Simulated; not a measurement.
## MnCo under changes of volume

One of the cells (11.618 Å³/atom); the others are scaled copies at fixed shape and fractional positions:

```
Co Mn
1.0
     2.85360    0.00000    0.00000
     0.00000    2.85360    0.00000
     0.00000    0.00000    2.85360
Co Mn
1 1
Direct
  0.50000 0.50000 0.50000
  0.00000 0.00000 0.00000
```

The cell comes from a database or a generator and needn't be the stable form of this composition.

* Program: an electronic-structure code
* Functional: PBEsol
* Potentials or basis: built-in PAW earlier set
* Cutoff: 900 eV (not typed: the program's choice for these potentials)
* k mesh: 9 × 9 × 9
* Occupations: fermi-dirac, width 0.05 eV
* Spin: collinear spin, ferromagnetic start
* Starting moments: [2.0, 4.0] μB

| volume (Å³/atom) | energy over the lowest point (meV/atom) | pressure (GPa) | moment (μB per cell) |
| --- | --- | --- | --- |
| 10.921 | ? | ? | ? |
| 11.154 | 0.00 | -1.3 | 3.99 |
| 11.386 | 4.86 | -5.5 | 4.01 |
| 11.618 | 15.69 | -9.4 | 4.02 |
| 11.851 | 31.91 | -12.8 | 4.04 |
| 12.083 | 52.80 | -15.8 | 4.05 |
| 12.316 | 77.71 | -18.4 | 4.06 |

Problem. What does the run at 10.921 Å³/atom give?

Solution. Energy over the lowest point 1.45 meV/atom; pressure 3.4 GPa; moment 3.96 μB per cell.

Worked out: A Birch-Murnaghan fit of order 3 (a polynomial in V^(-2/3)) to the other rows has its minimum at 11.10 Å³/atom, just outside them, with B0 = V·E''(V) = 234 GPa and B' = 5.3. It gives 2.11 meV/atom at 10.921 Å³/atom, against the run's 1.45, and -dE/dV = 4.1 GPa, against 3.4. A straight line through the other rows of the moment, of slope 0.0602 μB per Å³/atom, extrapolates to 3.98 μB, against the run's 3.96.

Energies are extrapolated to zero smearing.

Caveats: the PAW data sets come from PBE, with cores solved anew for the run's functional, which leaves a small shift of forces and pressure.

Time and hardware: 7 timed runs behind this (PBEsol single point; inputs of 2 atoms) took 3.9 to 4.8 s of wall time each (median 4 s), on 2 threads of Arm Neoverse V2. Launch command: `dft run input.yaml --threads 2 --pin off --max-ram 5632MiB --backend cpu --events-out ev --progress --plain --runs-dir out`. The hosts were shared with other jobs. The program was a development build.
